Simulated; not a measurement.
# PtSe2 (Sudovikovite) (001): surface energy and levels

Aim: for PtSe2 (Sudovikovite), compute energy, relaxation and work function or band edges of the (001) face.

The COD entry's cell or inner coordinates are ideal or old and differ from later refinements, so a difference from it is no clean test against experiment.

Method: DFT PBEsol, scalar-relativistic, plane waves, PAW.

1 further run of the same task is left out (set aside as unsound or not needed).

### 1 The structure to begin with

Symmetry: P-3m1, No. 164, trigonal system. Conventional cell: a = 3.760 Å, b = 3.760 Å, c = 4.863 Å, α = 90.00°, β = 90.00°, γ = 120.00°. Pt (site symmetry -3m) is surrounded by 6 Se at 2.51 Å. Se (site symmetry 3m) is surrounded by 3 Pt at 2.51 Å.

Structure file:

```cif
data_structure
_symmetry_space_group_name_H-M 'P 1'
_symmetry_Int_Tables_number 1
_cell_length_a 3.7603
_cell_length_b 3.7603
_cell_length_c 4.8632
_cell_angle_alpha 90.000
_cell_angle_beta 90.000
_cell_angle_gamma 120.000
_cell_volume 59.55
loop_
_atom_site_label
_atom_site_type_symbol
_atom_site_fract_x
_atom_site_fract_y
_atom_site_fract_z
_atom_site_occupancy
Pt1 Pt 0.00000 0.00000 0.00000 1
Se1 Se 0.33333 0.66667 0.26078 1
Se2 Se 0.66667 0.33333 0.73922 1
```

This cell was relaxed beforehand with the same method: volume 19.85 Å³/atom, gap on the mesh none (metal).

The bulk reference comes from a run made before at the same settings: -7744.4898 eV/atom.

### 2 Cutting the (001) slab

Planes are indexed in the bulk's conventional cell (P-3m1 (No. 164)), a = 3.760 Å, b = 3.760 Å, c = 4.863 Å, α = 90.00°, β = 90.00°, γ = 120.00°.

Cut from the relaxed bulk: a (001) slab, 12.3 Å thick as cut, with 15 Å of vacuum; its outer planes are Se (top) and Se (bottom).

The slab as cut. Its planes from the bottom up:

```csv
plane,atoms per cell,height over the lowest (Å)
1,Se,0.00
2,Pt,1.27
3,Se,2.54
4,Se,4.86
5,Pt,6.13
6,Se,7.40
7,Se,9.73
8,Pt,10.99
9,Se,12.26
```

### 3 The slab as cut, atoms at the bulk's places

The cell repeats along c, and a dipole correction in the vacuum removes the field between the copies.

Input file input.yaml:

```yaml
crystal:
  lattice:
    - [3.7603065707, 0.0, 0.0]
    - [-1.8801532853, 3.2565210162, 0.0]
    - [0.0, 0.0, 27.2629335211]
  atoms:
    - { symbol: Se, position: [0.6666666667, 0.3333333333, 0.2750987891] }
    - { symbol: Pt, position: [0.0, 0.0, 0.3216171851] }
    - { symbol: Se, position: [0.3333333333, 0.6666666667, 0.368135581] }
    - { symbol: Se, position: [0.6666666667, 0.3333333333, 0.4534816041] }
    - { symbol: Pt, position: [0.0, 0.0, 0.5] }
    - { symbol: Se, position: [0.3333333333, 0.6666666667, 0.5465183959] }
    - { symbol: Se, position: [0.6666666667, 0.3333333333, 0.631864419] }
    - { symbol: Pt, position: [0.0, 0.0, 0.6783828149] }
    - { symbol: Se, position: [0.3333333333, 0.6666666667, 0.7249012109] }
basis:
  ecutwfc: 420
kpoints:
  mp_grid: { grid: [9, 9, 1] }
hamiltonian:
  xc: pbesol
scf:
  occupations: { method: gaussian, width: 0.1 }
output:
  forces: true
  stress: true
  eigenvalues: true
efield:
  axis: 3
  dipole_correction: true
```

Command:

```bash
dft run input.yaml --threads 1 --pin off --max-ram 2560MiB --backend cpu --events-out ev --progress --plain --runs-dir out
```

Log, shortened:

```text
Warning: RAYON_NUM_THREADS=1 ignored (pool sized by the plan → 1); use --threads N
[...]
Pseudopotentials: kind: paw
Pseudopotential: Se, paw, valence charge 16, recommended cutoff 420 eV (normal), Se.paw
Pseudopotential: Pt, paw, valence charge 18, recommended cutoff 420 eV (normal), Pt.paw
Functional definition: PBEsol
[...]
Crystal: 9 atoms, lattice volume = 333.849 Å³
Basis set: ecut = 420 eV, 6559 PW (Γ), exchange–correlation on 54×54×384 points (8 copies of the dense FFT grid, shifted against one another)
Bands: 90, of which v1, the nominal top of the filled ones, is band 75 counted from 1 (74 counted from 0)
Symmetry: 6 space group operations
k-points: 12 of 81 (time reversal used)
[...]
SCF iter   1: F=—  HF=-69700.259339 eV  |F-HF|=—  |Δ(HF+E_count)|=         —  Δρ=3.29e-3  dr2=8.29e-2  ethr=1.77e-3  p=0.000 e·Å  D=2.37e-13 V/Å  ΔV_dip=-0.00 eV  dr2_dipole=1.35e-6  V_vac-E_F(+/−)=4.78/4.78 eV  ⟨swp⟩=7.3  Hψ=4221  notcnv=0  defer=33
[...]
SCF iter   8: F=-69700.245266 eV  HF=-69700.245266 eV  |F-HF|=2.47e-10  |Δ(HF+E_count)|=   1.41e-8  Δρ=1.62e-6  dr2=1.24e-8  ethr=6.67e-11  p=0.000 e·Å  D=1.65e-6 V/Å  ΔV_dip=-0.00 eV  dr2_dipole=8.11e-10  V_vac-E_F(+/−)=4.70/4.70 eV  ⟨swp⟩=13.9  Hψ=5231  notcnv=0
[...]
SCF converged after 8 iterations
Free energy (F): -69700.245266 eV
[...]
E sigma→0 (E₀):  -69700.242055 eV
Entropy (-TS):   -0.006424 eV (-0.714 meV/atom)
Fermi energy:    5.078077 eV
Dipole field:    D = -0.000028 V/Å  (p = -0.000052 e·Å, saw-weighted, corrected)
Work function:   Φ+ = 4.7000 eV   Φ− = 4.6992 eV
Levels:          The Fermi level and band energies are counted from a zero that moves with the ramp; work functions are not
[...]
--- Forces (eV/Å), atoms counted from 1 ---
  atom   1  Se     0.00000000     0.00000000    -0.03893959
  atom   2  Pt    -0.00000000     0.00000000     0.18048025
  atom   3  Se    -0.00000000     0.00000000    -0.14397288
  atom   4  Se     0.00000000     0.00000000    -0.00519943
  atom   5  Pt    -0.00000000     0.00000000     0.00000143
  atom   6  Se    -0.00000000     0.00000000     0.00520416
  atom   7  Se     0.00000000    -0.00000000     0.14397407
  atom   8  Pt    -0.00000000    -0.00000000    -0.18049622
[...]
--- Stress (GPa, compression-positive) ---
       -0.650588       0.000000       0.000000
       -0.000000      -0.650588       0.000000
        0.000000       0.000000      -0.110114
  P = ⅓ Tr σ = -0.4704 GPa (-4.704 kbar)
--- Band table (eV; the first three rows and the last of 12) ---
[...]
```

Wall time 29 s (1 thread of Arm Neoverse V2, shared host); peak memory 0.64 GiB.

From the log: work function 4.70 eV.

### 4 Relaxing the (001) slab

input.yaml: that of step 3 with these lines changed.

```diff
@@ -25,4 +25,11 @@
   forces: true
-  stress: true
   eigenvalues: true
+  write_density: true
+  write_potential: true
+  elf: true
+  volumetric_format: npy
+relax:
+  adjacent_minimum: "off"
+  f_tol: 0.02
+  max_steps: 60
 efield:
```

Command:

```bash
dft run input.yaml --threads 1 --pin off --max-ram 2560MiB --backend cpu --events-out ev --progress --plain --runs-dir out
```

Log:

```text
Warning: RAYON_NUM_THREADS=1 ignored (pool sized by the plan → 1); use --threads N
Engine: dft, aarch64-unknown-linux-gnu
[... 4 set-up lines as earlier in the session ...]
  exchange = pbesol_x
  correlation = pbesol_c
Crystal: 9 atoms, lattice volume = 333.849 Å³
Basis set: ecut = 420 eV, 6559 PW (Γ), exchange–correlation on 54×54×384 points (8 copies of the dense FFT grid, shifted against one another)
Bands: 90, of which v1, the nominal top of the filled ones, is band 75 counted from 1 (74 counted from 0)
[... 1 set-up line as earlier in the session ...]
k-points: 12 of 81 (time reversal used)
Non-local potential: Se, projectors of the file, l = 0: 2, l = 1: 2, l = 2: 3, l = 3: 1
Non-local potential: Pt, projectors of the file, l = 0: 3, l = 1: 2, l = 2: 2, l = 3: 1
PAW form: soft (Blöchl's): semilocal exchange-correlation on the pseudo side does not see the compensation charge
PAW frozen core: Se, regenerated for the run's functional, and the local potential with it (the file was generated under x = pbe(κ = 0.804, μ = 0.2195149727645171), c = pbe(β = 0.06672455060314922))
PAW frozen core: Pt, regenerated for the run's functional, and the local potential with it (the file was generated under x = pbe(κ = 0.804, μ = 0.2195149727645171), c = pbe(β = 0.06672455060314922))
PAW one-centre angular grid: Se, 590 points (default); XC on 64 Gauss nodes
PAW one-centre angular grid: Pt, 590 points (default); XC on 64 Gauss nodes
Initial density: superposition of atomic densities (neutral atoms: chi_scale 0, normalization atom), corrected by the library's trained network
Initial wavefunctions: pseudopotential atomic-orbital guess
Functional: x = pbesol(κ = 0.804, μ = 0.12345679012345678), c = pbesol(β = 0.046)
SCF iter   1: F=—  HF=-69700.259339 eV  |F-HF|=—  |Δ(HF+E_count)|=         —  Δρ=3.29e-3  dr2=8.29e-2  ethr=1.77e-3  p=0.000 e·Å  D=1.56e-13 V/Å  ΔV_dip=-0.00 eV  dr2_dipole=1.36e-6  V_vac-E_F(+/−)=4.78/4.78 eV  ⟨swp⟩=7.3  Hψ=4221  notcnv=0  defer=33
efield: sawtooth ramp at fractional position 0.9500 (placed from the atoms, in the widest stretch of the axis that holds none; the zero of the levels goes with the place), width 0.1000; the density the first Hamiltonian is built on has a dipole p = 0.000 e·Å; the dipole correction subtracts the counter field D = 1.56e-13 V/Å, which shifts the + side's vacuum level by -0.00 eV against the − side's; the planar-averaged density in the ramp window peaks in size at 1.1e-5 e/Å³
preconditioner: auto → LDOS  [metal: Δε(μ)=0.122 eV  Ē_g=9.763 eV  σ=0.100 eV  W_gap=0.47  n_scr=98 (ndim 8)  ℏωp=16.5 eV  f_vac=0.454  D(μ)=0.94/eV (n_scr^D=6)  β→1.0]
SCF iter   2: F=—  HF=-69700.300899 eV  |F-HF|=—  |Δ(HF+E_count)|=   4.16e-2  Δρ=5.45e-3  dr2=5.62e-1  ethr=5.53e-5  p=-0.000 e·Å  D=-5.39e-5 V/Å  ΔV_dip=0.00 eV  dr2_dipole=6.51e-6  V_vac-E_F(+/−)=4.50/4.50 eV  ⟨swp⟩=2.6  Hψ=2192  notcnv=0  defer=108
SCF iter   3: F=—  HF=-69700.247342 eV  |F-HF|=—  |Δ(HF+E_count)|=   5.36e-2  Δρ=8.99e-4  dr2=1.80e-2  ethr=5.53e-5  p=-0.000 e·Å  D=-1.77e-5 V/Å  ΔV_dip=0.00 eV  dr2_dipole=3.85e-7  V_vac-E_F(+/−)=4.74/4.74 eV  ⟨swp⟩=2.0  Hψ=1400  notcnv=0  defer=108
SCF iter   4: F=—  HF=-69700.245026 eV  |F-HF|=—  |Δ(HF+E_count)|=   2.32e-3  Δρ=1.73e-4  dr2=1.58e-4  ethr=1.20e-5  p=-0.000 e·Å  D=-3.08e-6 V/Å  ΔV_dip=0.00 eV  dr2_dipole=8.57e-9  V_vac-E_F(+/−)=4.70/4.70 eV  ⟨swp⟩=2.0  Hψ=1286  notcnv=0  defer=108
SCF iter   5: F=—  HF=-69700.245271 eV  |F-HF|=—  |Δ(HF+E_count)|=   2.45e-4  Δρ=5.89e-5  dr2=3.81e-5  ethr=1.05e-7  p=-0.000 e·Å  D=-6.45e-6 V/Å  ΔV_dip=0.00 eV  dr2_dipole=1.74e-8  V_vac-E_F(+/−)=4.70/4.70 eV  ⟨swp⟩=3.1  Hψ=1903  notcnv=0  defer=105
iter 6 did not close the SCF: its close was put off until two iterations running show no level that it waits for move by more than its bar (scf_convergence_deferred on its scf_iter line)
SCF iter   6: F=-69700.245264 eV  HF=-69700.245267 eV  |F-HF|=2.74e-6  |Δ(HF+E_count)|=   4.38e-6  Δρ=1.62e-5  dr2=3.45e-6  ethr=6.67e-9  p=0.000 e·Å  D=1.44e-6 V/Å  ΔV_dip=-0.00 eV  dr2_dipole=4.54e-10  V_vac-E_F(+/−)=4.70/4.70 eV  ⟨swp⟩=20.2  Hψ=11233  notcnv=0
iter 7 did not close the SCF: its close was put off until two iterations running show no level that it waits for move by more than its bar (scf_convergence_deferred on its scf_iter line)
SCF iter   7: F=-69700.245266 eV  HF=-69700.245266 eV  |F-HF|=2.87e-7  |Δ(HF+E_count)|=   2.73e-7  Δρ=6.87e-6  dr2=3.79e-7  ethr=2.30e-9  p=-0.000 e·Å  D=-3.04e-6 V/Å  ΔV_dip=0.00 eV  dr2_dipole=2.82e-9  V_vac-E_F(+/−)=4.70/4.70 eV  ⟨swp⟩=12.1  Hψ=8283  notcnv=0
SCF iter   8: F=-69700.245266 eV  HF=-69700.245266 eV  |F-HF|=1.03e-9  |Δ(HF+E_count)|=   6.65e-9  Δρ=1.44e-6  dr2=1.13e-8  ethr=2.53e-10  p=0.000 e·Å  D=1.68e-6 V/Å  ΔV_dip=-0.00 eV  dr2_dipole=8.60e-10  V_vac-E_F(+/−)=4.70/4.70 eV  ⟨swp⟩=10.7  Hψ=7539  notcnv=0
SCF 1 converged in 8 iterations: F = -69700.245266 eV  dr2 = 1.13e-8
relax step   1: F+E_penalty+E_count = -69700.24526626 eV  Δ(F+E_penalty+E_count) = +0.000e0 eV  max|allowed force component| = 1.805e-1 eV/Å  Δτ_max = 0.0000 Å  (8 SCF iters, dr2 threshold 1.00e-5 eV, accepted)
[... 11 lines left out ...]
relax step   2: F+E_penalty+E_count = -69700.24674647 eV  Δ(F+E_penalty+E_count) = -1.480e-3 eV  max|allowed force component| = 1.019e-1 eV/Å  Δτ_max = 0.0146 Å  (5 SCF iters, dr2 threshold 2.04e-6 eV, accepted)
[... 8 lines left out ...]
relax step   3: F+E_penalty+E_count = -69700.24776833 eV  Δ(F+E_penalty+E_count) = -1.022e-3 eV  max|allowed force component| = 2.835e-3 eV/Å  Δτ_max = 0.0087 Å  (5 SCF iters, dr2 threshold 6.49e-7 eV, accepted)
[... 7 lines left out ...]
relax step   4: F+E_penalty+E_count = -69700.24776849 eV  Δ(F+E_penalty+E_count) = -1.567e-7 eV  max|allowed force component| = 2.823e-3 eV/Å  Δτ_max = 0.0000 Å  (3 SCF iters, accepted)
WARN: The input density's exchange-correlation potential varies sharply where the density is thin. Do not read a vacuum level from v_tot or v_xc, or from such a field of the output density. On a cell that repeats whose density bears no net charge and no dipole along the vacuum's axis use v_es (v_loc + v_h of the components); under efield.dipole_correction with no amplitude use v_es + v_field, which holds any external_charges[].barrier, or the levels of the report's work_function block, which leave it out; under a non-zero efield.amplitude the vacuum is tilted and has no level; on a cell that repeats and bears such a dipole with no correction it is tilted too, and efield.dipole_correction with no amplitude gives each side of its ramp a level where efield: is served; in a cell that repeats whose density bears a net charge (total_charge, or a fill off its count) it is curved and has none; of a slab under crystal.periodic whose density bears no net charge use v_es, which has a level on each side, short of where the two are joined; of another it falls or rises all the way out and has none; of a slab beside external_charges read slab_vacuum_level instead, which it has where they leave it neutral. The grid or the basis barely resolves most such structure, and the values can differ between equally converged runs; as a rule a tighter scf.convergence.dr2_threshold does not remove it. Where the density itself ripples (under the LDA too) a higher basis.ecutwfc lessens it. The files hold the spikes' plane waves up to the density's cutoff. Files: v_tot and the like, and their columns of v_z.tsv (output.write_potential); v_xc and the like, and their columns of v_comp_z.tsv (output.write_potential_components); where files of the output density stand in their place, no point of their own thin density is over the threshold below, and this is of outcome.potential() and, of a run that writes arrays (npy), the arrays of these names. Measured: with its Gaussian average of σ = 0.25 Å subtracted twice, the exchange-correlation potential is over 0.1 eV at 1 of the grid points where the equally averaged density (valence and model cores) is under 1e-3 e/Å³, and 0.101 eV at the most among them, at an averaged density of 7.9e-8 e/Å³. See output.write_potential in the manual, Limitations
SCF converged after 3 iterations
Free energy (F): -69700.247768 eV
Harris-Foulkes:  -69700.247768 eV  (|F-HF|=1.05e-9)
Internal energy: -69700.241338 eV  (E = F + TS)
E sigma→0 (E₀):  -69700.244553 eV
Entropy (-TS):   -0.006431 eV (-0.715 meV/atom)
Fermi energy:    5.085907 eV
Dipole field:    D = -0.000000 V/Å  (p = -0.000000 e·Å, saw-weighted, corrected)
Work function:   Φ+ = 4.6893 eV   Φ− = 4.6893 eV
Levels:          The Fermi level and band energies are counted from a zero that moves with the ramp; work functions are not
--- Per-component energies (eV) ---
  E_band       = -4110.802219
  E_kinetic    = 2622.530729
  E_local      = -191882.057986  (includes V_loc(G=0)·N_el)
  E_nonlocal   = -2942.686865
  E_hartree    = 94581.477860
  E_xc         = -1400.845022
  E_vxc        = -1495.674825  (∫ρ·V_xc dr)
  E_paw        = -39160.705777  (= ΣΔE_a)
  E_vpaw       = 424.150021  (= ΣTr[D̂ρ^β])
  E_aug_tail   = -0.003062  (compensation charges beyond the density's cutoff)
  E_efield     = 0.000000  (sawtooth field / dipole correction)
  E_vefield    = -0.000000  (∫n·V_field dr)
  E_ewald      = 68475.137138
  E_core_change = 6.911646  (= ΣΔE_core)
  E_smearing   = -0.006431  (= −TS)
  E_closure    = 0.000000  (closes the sum)
  Σ components = -69700.247768   (vs F -69700.247768, Δ=0.00e0)
--- Forces (eV/Å), atoms counted from 1 ---
  atom   1  Se     0.00000000     0.00000000     0.00281970
  atom   2  Pt    -0.00000000     0.00000000    -0.00276294
  atom   3  Se    -0.00000000    -0.00000000    -0.00062193
  atom   4  Se     0.00000000     0.00000000    -0.00025839
  atom   5  Pt     0.00000000    -0.00000000     0.00000123
  atom   6  Se    -0.00000000     0.00000000     0.00026380
  atom   7  Se     0.00000000    -0.00000000     0.00061342
  atom   8  Pt     0.00000000    -0.00000000     0.00276847
  atom   9  Se    -0.00000000     0.00000000    -0.00282310
  max |Σ_I F_I| component: 2.66e-7 eV/Å
--- Band table (eV; the first three rows and the last of 12) ---
  k-point 0: bands = ["-94.4953", "-94.4861", "-94.4861", "-48.7050", "-48.7050", "-48.6965", "-48.6965", "-48.6965", "-48.6965", "-48.6078", "-48.5872", "-48.5872", "-43.6034", "-43.6034", "-43.6034", "-43.6034", "-43.5953", "-43.5953", "-43.5934", "-43.5934", "-43.5872", "-43.5872", "-43.5871", "-43.5871", "-43.5822", "-43.5822", "-43.5801", "-43.5801", "-43.5791", "-43.5791", "-43.5752", "-43.5749", "-43.3811", "-43.3811", "-43.3811", "-43.3811", "-43.3435", "-43.3435", "-43.3435", "-43.3435", "-43.3291", "-43.3291", "-10.6316", "-10.3218", "-9.9886", "-8.7966", "-8.2254", "-7.8147", "-1.9115", "-1.3640", "-1.3640", "-1.3111", "-1.3111", "-1.2924", "-1.2924", "-1.1810", "-0.4348", "1.0533", "1.0533", "1.0919", "1.0919", "1.1010", "1.1010", "2.3221", "2.4723", "2.9189", "2.9620", "3.4537", "3.4537", "3.7481", "3.7481", "3.9306", "3.9306", "4.0308", "5.1159", "6.4040", "6.4040", "6.8762", "6.8762", "7.2140", "7.2140", "8.4793", "8.7422", "9.0810", "9.1138", "9.6460", "9.6799", "10.3217", "10.4886", "11.2540"]
[... 3 lines left out ...]
--- Relaxed structure (4 steps of the walk, 4 accepted, 0 SCFs on fresh bases) ---
  F+E_penalty+E_count = -69700.24776849 eV   max|allowed force component| = 2.823e-3 eV/Å
  atoms:
    - { symbol: Se, position: [0.6666666666666665, 0.3333333333333332, 0.2752034785658749] }
    - { symbol: Pt, position: [9.62754870397185e-20, 8.52400861188742e-31, 0.3219760057414486] }
    - { symbol: Se, position: [0.33333333333333326, 0.6666666666666665, 0.3679184919811107] }
    - { symbol: Se, position: [0.6666666666666665, 0.3333333333333332, 0.45346919800640056] }
    - { symbol: Pt, position: [-2.8439668606667544e-23, 1.2373663193957096e-33, 0.4999998940047934] }
    - { symbol: Se, position: [0.33333333333333326, 0.6666666666666665, 0.5465305905719852] }
    - { symbol: Se, position: [0.6666666666666665, 0.3333333333333332, 0.6320816200760072] }
    - { symbol: Pt, position: [-9.624965930569902e-20, -8.637021608737716e-31, 0.6780240905190259] }
    - { symbol: Se, position: [0.33333333333333326, 0.6666666666666665, 0.7247966305333529] }
```

Run time: 2.5 min. Hardware: 1 thread of Arm Neoverse V2, shared host; peak memory 0.68 GiB.

Step by step:

| step | E - E(step 1) (eV/cell) | largest force component (eV/Å) |
| --- | --- | --- |
| 1 | 0.0000 | 0.1805 |
| 2 | -0.0015 | 0.1019 |
| 3 | -0.0025 | 0.0028 |
| 4 | -0.0025 | 0.0028 |

Step 1 is the start.

From the log: work function 4.69 eV.

Plane-averaged electrostatic potential energy of an electron across the slab, counted from the Fermi level:

(z (Å), V (eV)): (1.70, 4.69), (2.27, 4.69), (2.56, 4.69), (3.12, 4.69), (3.69, 4.69), (4.26, 4.69), (4.54, 4.68), (5.11, 4.65), (5.68, 4.49), (5.96, 4.23), (6.53, 2.18), (7.10, -2.64), (7.67, -4.49), (7.95, -6.63), (8.52, -12.35), (9.09, -12.22), (9.37, -9.81), (9.94, -4.39), (10.51, -2.53), (11.08, 1.80), (11.36, 1.63), (11.93, -2.70), (12.50, -4.49), (12.78, -6.47), (13.35, -12.30), (13.92, -12.30), (14.48, -6.47), (14.77, -4.49), (15.34, -2.70), (15.90, 1.63), (16.19, 1.80), (16.76, -2.53), (17.32, -4.39), (17.89, -9.81), (18.18, -12.22), (18.74, -12.35), (19.31, -6.63), (19.60, -4.49), (20.16, -2.64), (20.73, 2.18), (21.30, 4.23), (21.58, 4.49), (22.15, 4.65), (22.72, 4.68), (23.00, 4.69), (23.57, 4.69), (24.14, 4.69), (24.71, 4.69), (24.99, 4.69), (25.56, 4.69)

Density in a lattice plane of the grid's cell (edges 3.76 and 27.26 Å, at 0.000 of the third edge), which holds Pt.

Values in e/Å³, 12 rows by 6 columns:
```
 0.00  0.00  0.00  0.00  0.00  0.00
 0.00  0.00  0.00  0.00  0.00  0.00
 0.04  0.05  0.12  0.18  0.12  0.05
10.03  3.49  0.36  0.20  0.36  3.49
 0.03  0.04  0.10  0.15  0.10  0.04
11.80  4.68  0.37  0.17  0.37  4.68
 0.03  0.04  0.10  0.15  0.10  0.04
10.03  3.49  0.36  0.20  0.36  3.49
 0.04  0.05  0.12  0.18  0.12  0.05
 0.00  0.00  0.00  0.00  0.00  0.00
 0.00  0.00  0.00  0.00  0.00  0.00
 0.00  0.00  0.00  0.00  0.00  0.00
```
Columns run along the first of these edges and rows up along the second, over one cell in 6 and 12 even steps from the bottom left corner. Atoms in the plane (fractional): Pt at (0.00, 0.32), Pt at (1.00, 0.50), Pt at (1.00, 0.68).

ELF in the same plane.

Ten even steps from ' ' (0.00) to '@' (0.67):
```
            
            
            
      ::    
....##@@##..
@@++++++++++
%%==**##**==
    ::==::  
==--##@@##--
@@%%--::--%%
==--##@@##--
    ::==::  
%%==**##**==
@@++++++++++
....##@@##..
      ::    
            
            
            
            
```
Columns run along the first of these edges and rows up along the second, over one cell in 6 and 20 even steps from the bottom left corner. Atoms in the plane (fractional): Pt at (0.00, 0.32), Pt at (1.00, 0.50), Pt at (1.00, 0.68).

Both are smooth fields of the valence electrons: close to the nuclei they are not physical.

Maxima of ELF outside the ion cores: 0.89 beside Se, off the lines to its neighbours, 0.9 Å from Se; 0.80 on the Se–Pt line, 0.8 Å from Se.

### 5 What the (001) slab gives

γ = (E_slab − N E_bulk) / (2A); here N = 9 and A = 12.25 Å².

|  | as cut | relaxed |
| --- | --- | --- |
| surface energy, mean of both faces | 0.11 J/m² | 0.11 J/m² |
| work function | 4.70 eV | 4.69 eV |
| dipole along +c (e·Å/cell) | 0.000 | 0.000 |

Spacings of the planes, from the bottom up:

| plane | atoms | spacing to the next, as cut (Å) | relaxed (Å) | change (%) | rumpling (Å) |
| --- | --- | --- | --- | --- | --- |
| 1 | Se | 1.268 | 1.275 | +0.5 | 0.000 |
| 2 | Pt | 1.268 | 1.253 | -1.2 | 0.000 |
| 3 | Se | 2.327 | 2.332 | +0.2 | 0.000 |
| 4 | Se | 1.268 | 1.269 | 0.0 | 0.000 |
| 5 | Pt | 1.268 | 1.269 | 0.0 | 0.000 |
| 6 | Se | 2.327 | 2.332 | +0.2 | 0.000 |
| 7 | Se | 1.268 | 1.253 | -1.2 | 0.000 |
| 8 | Pt | 1.268 | 1.275 | +0.5 | 0.000 |
| 9 | Se |  |  |  | 0.000 |

### 6 Outcome

| quantity | value |
| --- | --- |
| surface energy, (001), cut with Se on top | 0.11 J/m² |
| work function, (001), cut with Se on top | 4.69 eV |

The outermost spacing of (001) expands by 0.5 %, and relaxation gains 0.002 J/m² a face. Another spacing, gap 7 from the bottom, changes more, by -1.2 %. The cut goes through weak bonds, and this functional has no dispersion term. The runs treat Pt without spin-orbit coupling.
